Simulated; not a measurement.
# Ba2Cd: response to strain

Ba2Cd is deformed so: equal xx and yy strain of +2 %. What stress and forces result, by LAPW, PAW and all-electron datasets made for the crystal?

Program: an electronic-structure code. Level of theory: DFT PBEsol, scalar-relativistic. These are calculated values, not measurements.

## 1. The system as given

The structure is tetragonal, space group I4/mmm (No. 139). Conventional cell: a = 4.272 Å, b = 4.272 Å, c = 15.200 Å, α = 90.00°, β = 90.00°, γ = 90.00°. Ba (site symmetry 4mm) is surrounded by 4 Cd at 3.61 Å and 1 Ba at 3.95 Å. Around Cd (site symmetry 4/mmm) lie 8 Ba at 3.61 Å.

Coordinates:

```xyz
3
Lattice="-2.1360 2.1360 7.6000 2.1360 -2.1360 7.6000 2.1360 2.1360 -7.6000" Properties=species:S:1:pos:R:3 pbc="T T T"
Ba    0.0000    0.0000    5.6240
Ba    0.0000    0.0000    9.5760
Cd    0.0000    0.0000    0.0000
```

Atoms are numbered in the order of the input: Ba1, Ba2, Cd3.

## 2. After the deformation

Space group I4/mmm before, I4/mmm after.

## 3. LAPW, all electrons

input.yaml reads:

```yaml
crystal:
  lattice:
    - [-2.17872, 2.17872, 7.6]
    - [2.17872, -2.17872, 7.6]
    - [2.17872, 2.17872, -7.6]
  atoms:
    - { symbol: Ba, position: [0.37, 0.37, 0.0] }
    - { symbol: Ba, position: [0.63, 0.63, 0.0] }
    - { symbol: Cd, position: [0.0, 0.0, 0.0] }
kpoints:
  mp_grid: { grid: [14, 14, 14] }
  band_path:
    path:
      - [0.0, 0.0, 0.0]
      - [0.0, 0.0, 0.5]
      - [0.25, 0.25, 0.25]
      - [0.0, 0.5, 0.0]
      - [0.0, 0.0, 0.0]
      - [0.5, 0.5, -0.5]
      - [0.2705454503, 0.7294545497, -0.2705454503]
      - [-0.2705454503, 0.2705454503, 0.2705454503]
      - [0.0, 0.0, 0.0]
    npoints: 5
scf:
  occupations: { method: fermi_dirac, width: 0.05 }
hamiltonian:
  xc: pbesol
  pseudopotentials: { kind: all_electron, lapw: { basis_error: 0.0005 } }
output:
  forces: true
  stress: true
  eigenvalues: true
```

Command:

```sh
> dft run input.yaml --threads 1 --pin off --max-ram 4096MiB --backend cpu --events-out ev --progress --plain --runs-dir out
```

What it wrote (excerpt; [...] marks lines left out):

```text
LAPW: plane waves up to 5.905 Å⁻¹, error target 5.0e-4 eV per atom; small_component_spin mean_spin; Cd in spheres of 1.900 Å, 20 of its electrons in bands, Dirac shells []; Ba in spheres of 1.761 Å, 28 of its electrons in bands, Dirac shells []
[...]
Pseudopotentials: kind: all_electron
Pseudopotential: Ba, LAPW, valence charge 28, Koelling and Harmon's equation, gaussian nucleus
Pseudopotential: Cd, LAPW, valence charge 20, Koelling and Harmon's equation, gaussian nucleus
Functional definition: PBEsol
[...]
Crystal: 3 atoms, lattice volume = 144.303 Å³
Basis set: ecut = 132.85847103419744 eV, 487 PW (Γ), FFT grids on a1+a3, a2+a3, a3, exchange–correlation at level 2
Bands: 46, of which v1, the nominal top of the filled ones, is band 38 counted from 1 (37 counted from 0)
Symmetry: 16 space group operations
Space group: I4/mmm (ITA 139), of the structure as read, at distance tolerance 5.2e-5 Å
k-points: 244 of 2744
[...]
SCF iter   1: F=—  HF=-594736.654596 eV  |F-HF|=—  |Δ(HF+E_count)|=         —  Δρ=6.65e-3  dr2=4.79e-1  ethr=6.30e-4  ⟨swp⟩=2.7  Hψ=72966  notcnv=0
[...]
the basis was enlarged: its passes take 230.8 KiB over the memory plan, 1 of 1 planned eigensolver slots
[...]
SCF iter  11: F=-594736.455542 eV  HF=-594736.455542 eV  |F-HF|=8.73e-9  |Δ(HF+E_count)|=   2.06e-8  Δρ=2.40e-6  dr2=2.14e-8  ethr=2.26e-10  ⟨swp⟩=2.0  Hψ=36756  notcnv=0
[...]
NSCF: frozen V_eff on 41 k-points
SCF converged after 11 iterations
Free energy (F): -594736.455542 eV
[...]
E sigma→0 (E₀):  -594736.441817 eV
Entropy (-TS):   -0.027449 eV (-9.150 meV/atom)
Fermi energy:    8.811374 eV
[...]
--- Forces (eV/Å), atoms counted from 1 ---
  atom   1  Ba     0.00000000     0.00000000     0.02567173
  atom   2  Ba    -0.00000000     0.00000000    -0.02567173
  atom   3  Cd     0.00000000     0.00000000     0.00000000
[...]
--- Stress (GPa, compression-positive) ---
       -1.511330      -0.000000      -0.000000
       -0.000000      -1.511330       0.000000
       -0.000000       0.000000      -1.034078
  P = ⅓ Tr σ = -1.3522 GPa (-13.522 kbar)
--- Band table (eV; the first three rows and the last of 244) ---
[...]
```

It took 3.5 min on 1 thread of Arm Neoverse V1, shared host; peak memory 1.3 GiB.

In short: pressure -1.35 GPa; no gap; largest force 0.026 eV/Å.

## 4. PAW with frozen cores

input.yaml reads:

```yaml
crystal:
  lattice:
    - [-2.17872, 2.17872, 7.6]
    - [2.17872, -2.17872, 7.6]
    - [2.17872, 2.17872, -7.6]
  atoms:
    - { symbol: Ba, position: [0.37, 0.37, 0.0] }
    - { symbol: Ba, position: [0.63, 0.63, 0.0] }
    - { symbol: Cd, position: [0.0, 0.0, 0.0] }
kpoints:
  mp_grid: { grid: [14, 14, 14] }
scf:
  occupations: { method: fermi_dirac, width: 0.05 }
hamiltonian:
  xc: pbesol
  pseudopotentials: { kind: paw }
output:
  forces: true
  stress: true
  eigenvalues: true
  efg: { contact_densities: true }
  write_density: true
  write_potential: true
  elf: true
  volumetric_format: npy
```

Command:

```sh
> dft run input.yaml --threads 1 --pin off --max-ram 4096MiB --backend cpu --events-out ev --progress --plain --runs-dir out
```

What it wrote (excerpt; [...] marks lines left out):

```text
[...]
Cd, Ba: output.efg is read without spin–orbit coupling, which moves field gradients at and beside such atoms by some per cent and up to a factor of two; PAW files take it under magnetization.noncollinear and magnetization.spin_orbit
[...]
Pseudopotentials: kind: paw
Pseudopotential: Ba, paw, valence charge 10, recommended cutoff 420 eV (normal)
Pseudopotential: Cd, paw, valence charge 20, recommended cutoff 420 eV (normal)
[... 1 set-up line as earlier in the session ...]
[...]
Crystal: 3 atoms, lattice volume = 144.303 Å³
Basis set: ecut = 420 eV, 2841 PW (Γ), FFT grids on a1−a2, a2, a1+a3, exchange–correlation on 90×120×60 points (8 copies of the dense FFT grid, shifted against one another)
Bands: 24, of which v1, the nominal top of the filled ones, is band 20 counted from 1 (19 counted from 0)
[... 1 set-up line as earlier in the session ...]
[...]
  atom   2  Ba     0.00000000     0.00000000    -0.02546508
  atom   3  Cd    -0.00000000     0.00000000    -0.00000000
[...]
--- Stress (GPa, compression-positive) ---
       -1.512187       0.000000       0.000000
        0.000000      -1.512187       0.000000
        0.000000      -0.000000      -1.034174
  P = ⅓ Tr σ = -1.3528 GPa (-13.528 kbar)
--- PAW observables at the nuclei: V_zz in 10²¹ V/m², potentials from the cell's mean, atoms counted from 1 ---
  atom   1  Ba V_zz =    +1.917584   η = 0.0000   by run symmetry: allowed
            electrostatic potential = -9620.111791 V   contact ρ = 2062672.258047 e/Å³
  atom   2  Ba V_zz =    +1.917584   η = 0.0000   by run symmetry: allowed
            electrostatic potential = -9620.111791 V   contact ρ = 2062672.258047 e/Å³
  atom   3  Cd V_zz =    +1.657218   η = 0.0000   by run symmetry: allowed
            electrostatic potential = -7703.748734 V   contact ρ = 1034459.035077 e/Å³
--- Band table (eV; the first three rows and the last of 244) ---
[... band rows left out ...]
[...]
```

Run time: 75 s. Hardware: 1 thread of Arm Neoverse V1, shared host; peak memory 0.88 GiB.

Result: pressure -1.35 GPa; no gap; largest force 0.025 eV/Å; Vzz Ba1 1.92 (η = 0.00), Cd3 1.66 (η = 0.00) (10²¹ V/m²).

The fields are shown in the conventional cell of this run's space group, carried over from its grid by interpolation.

Density in a lattice plane of the grid's cell (edges 4.36 and 15.20 Å, at 0.000 of the third edge), which holds Ba and Cd.

Ten even steps from '0' (0.03 e/Å³) to '9' (26.59 e/Å³):
```
000000
000000
000000
000000
000000
000000
000000
000000
000000
000000
000000
000000
000000
000000
000000
000000
000000
000000
000000
910001
```
Columns run along the first of these edges and rows up along the second, over one cell in 6 and 20 even steps from the bottom left corner. Atoms in the plane (fractional): Ba at (0.00, 0.37), Ba at (0.00, 0.63), Cd at (0.00, 0.00).

ELF in the same plane.

Values, 12 rows by 6 columns:
```
0.24 0.29 0.30 0.17 0.30 0.29
0.57 0.46 0.17 0.07 0.17 0.46
0.08 0.11 0.27 0.40 0.27 0.11
0.62 0.87 0.18 0.07 0.18 0.87
0.81 0.82 0.12 0.17 0.12 0.82
0.02 0.08 0.33 0.42 0.33 0.08
0.81 0.82 0.12 0.17 0.12 0.82
0.62 0.87 0.18 0.07 0.18 0.87
0.08 0.11 0.27 0.40 0.27 0.11
0.57 0.46 0.17 0.07 0.17 0.46
0.24 0.29 0.30 0.17 0.30 0.29
0.92 0.42 0.29 0.42 0.29 0.42
```
Columns run along the first of these edges and rows up along the second, over one cell in 6 and 12 even steps from the bottom left corner. Atoms in the plane (fractional): Ba at (0.00, 0.37), Ba at (0.00, 0.63), Cd at (0.00, 0.00).

Both are smooth fields of the valence electrons: close to the nuclei they are not physical.

Outside the cores ELF peaks at 0.58 between the atoms, 2.7 Å from Cd.

## 5. Datasets made for this crystal

Changes to input.yaml since step 4:

```diff
@@ -15,3 +15,3 @@
   xc: pbesol
-  pseudopotentials: { kind: paw }
+  pseudopotentials: { kind: all_electron, datasets: crystal }
 output:
@@ -21,5 +21 @@
   efg: { contact_densities: true }
-  write_density: true
-  write_potential: true
-  elf: true
-  volumetric_format: npy
```

Command:

```sh
> dft run input.yaml --threads 1 --pin off --max-ram 4096MiB --backend cpu --events-out ev --progress --plain --runs-dir out
```

What it wrote (excerpt; [...] marks lines left out):

```text
[...]
band count auto-derived: 22 (N_el = 32.0; filled up to band 16; 20 by the electrons, moments and atoms)
Cd, Ba: output.efg is read without spin–orbit coupling, which moves field gradients at and beside such atoms by some per cent and up to a factor of two; PAW files take it under magnetization.noncollinear and magnetization.spin_orbit
[...]
[... 1 set-up line as earlier in the session ...]
Pseudopotential: Ba, paw, valence charge 10, recommended cutoff 240 eV (normal), Koelling and Harmon's equation, gaussian nucleus
Pseudopotential: Cd, paw, valence charge 12, recommended cutoff 240 eV (normal), Koelling and Harmon's equation, gaussian nucleus
[... 1 set-up line as earlier in the session ...]
[...]
Crystal: 3 atoms, lattice volume = 144.303 Å³
Basis set: ecut = 240 eV, 1215 PW (Γ), FFT grids on a1+a3, a2+a3, a3, exchange–correlation on 48×48×90 points (8 copies of the dense FFT grid, shifted against one another)
[...]
       -1.511683       0.000000      -0.000000
        0.000000      -1.511683       0.000000
       -0.000000      -0.000000      -1.034382
  P = ⅓ Tr σ = -1.3526 GPa (-13.526 kbar)
--- PAW observables at the nuclei: V_zz in 10²¹ V/m², potentials from the cell's mean, atoms counted from 1 ---
  atom   1  Ba V_zz =    +1.929360   η = 0.0000   by run symmetry: allowed
            electrostatic potential = -9617.817214 V   contact ρ = 2062289.666569 e/Å³
  atom   2  Ba V_zz =    +1.929360   η = 0.0000   by run symmetry: allowed
            electrostatic potential = -9617.817214 V   contact ρ = 2062289.666569 e/Å³
  atom   3  Cd V_zz =    +1.694487   η = 0.0000   by run symmetry: allowed
            electrostatic potential = -7701.843140 V   contact ρ = 1034429.194610 e/Å³
--- Band table (eV; the first three rows and the last of 244) ---
  k-point 0: bands = ["-19.8640", "-19.8225", "-5.3373", "-4.8647", "-4.8647", "-4.8627", "-4.8627", "-4.8139", "0.3830", "0.4323", "0.4345", "0.4450", "0.4450", "4.3378", "7.5531", "8.4590", "9.4595", "9.6675", "10.1143", "10.7043"]
[...]
```

It took 1.8 min on 1 thread of Arm Neoverse V1, shared host; peak memory 1.7 GiB.

In short: pressure -1.35 GPa; no gap; largest force 0.026 eV/Å; Vzz Ba1 1.93 (η = 0.00), Cd3 1.69 (η = 0.00) (10²¹ V/m²).

## 6. Stress and forces compared

Stress (GPa, compression positive):

```csv
method,xx,yy,zz,yz,xz,xy
LAPW,-1.51,-1.51,-1.03,0.00,0.00,0.00
PAW,-1.51,-1.51,-1.03,0.00,0.00,0.00
crystal datasets,-1.51,-1.51,-1.03,0.00,0.00,0.00
```

Forces (eV/Å):

```csv
atom,LAPW x,LAPW y,LAPW z,PAW x,PAW y,PAW z,crystal datasets x,crystal datasets y,crystal datasets z
Ba1,0.000,0.000,0.026,0.000,0.000,0.025,0.000,0.000,0.026
Ba2,0.000,0.000,-0.026,0.000,0.000,-0.025,0.000,0.000,-0.026
Cd3,0.000,0.000,0.000,0.000,0.000,0.000,0.000,0.000,0.000
```

| method | pressure (GPa) | largest force (eV/Å) | Vzz Ba1 (10²¹ V/m²) | Vzz Cd3 (10²¹ V/m²) | SCF cycles, by the record's count |
| --- | --- | --- | --- | --- | --- |
| LAPW | -1.35 | 0.026 | – | – | 11 |
| PAW | -1.35 | 0.025 | 1.92 | 1.66 | 6 |
| crystal datasets | -1.35 | 0.026 | 1.93 | 1.69 | 10 |

## 7. Summary of results

| quantity | value |
| --- | --- |
| pressure | LAPW -1.35, PAW -1.35, crystal datasets -1.35 GPa |
| largest shear or deviatoric stress (LAPW) | 0.32 GPa |

What this shows: The largest part of the stress beyond the pressure is 0.32 GPa in size, in the zz component; the atoms are carried along and not relaxed. No run of the undeformed cell stands beside it, so pressure and stress hold what the given cell had before the change, as far as its symmetry allows. PAW: stress within 0.01 GPa of LAPW, forces within 1 meV/Å. Crystal datasets: stress within 0.01 GPa of LAPW, forces within 1 meV/Å. Spin-orbit coupling is left out, though the cell holds Ba; in elements this heavy it can shift bands and gaps by tenths of an eV.
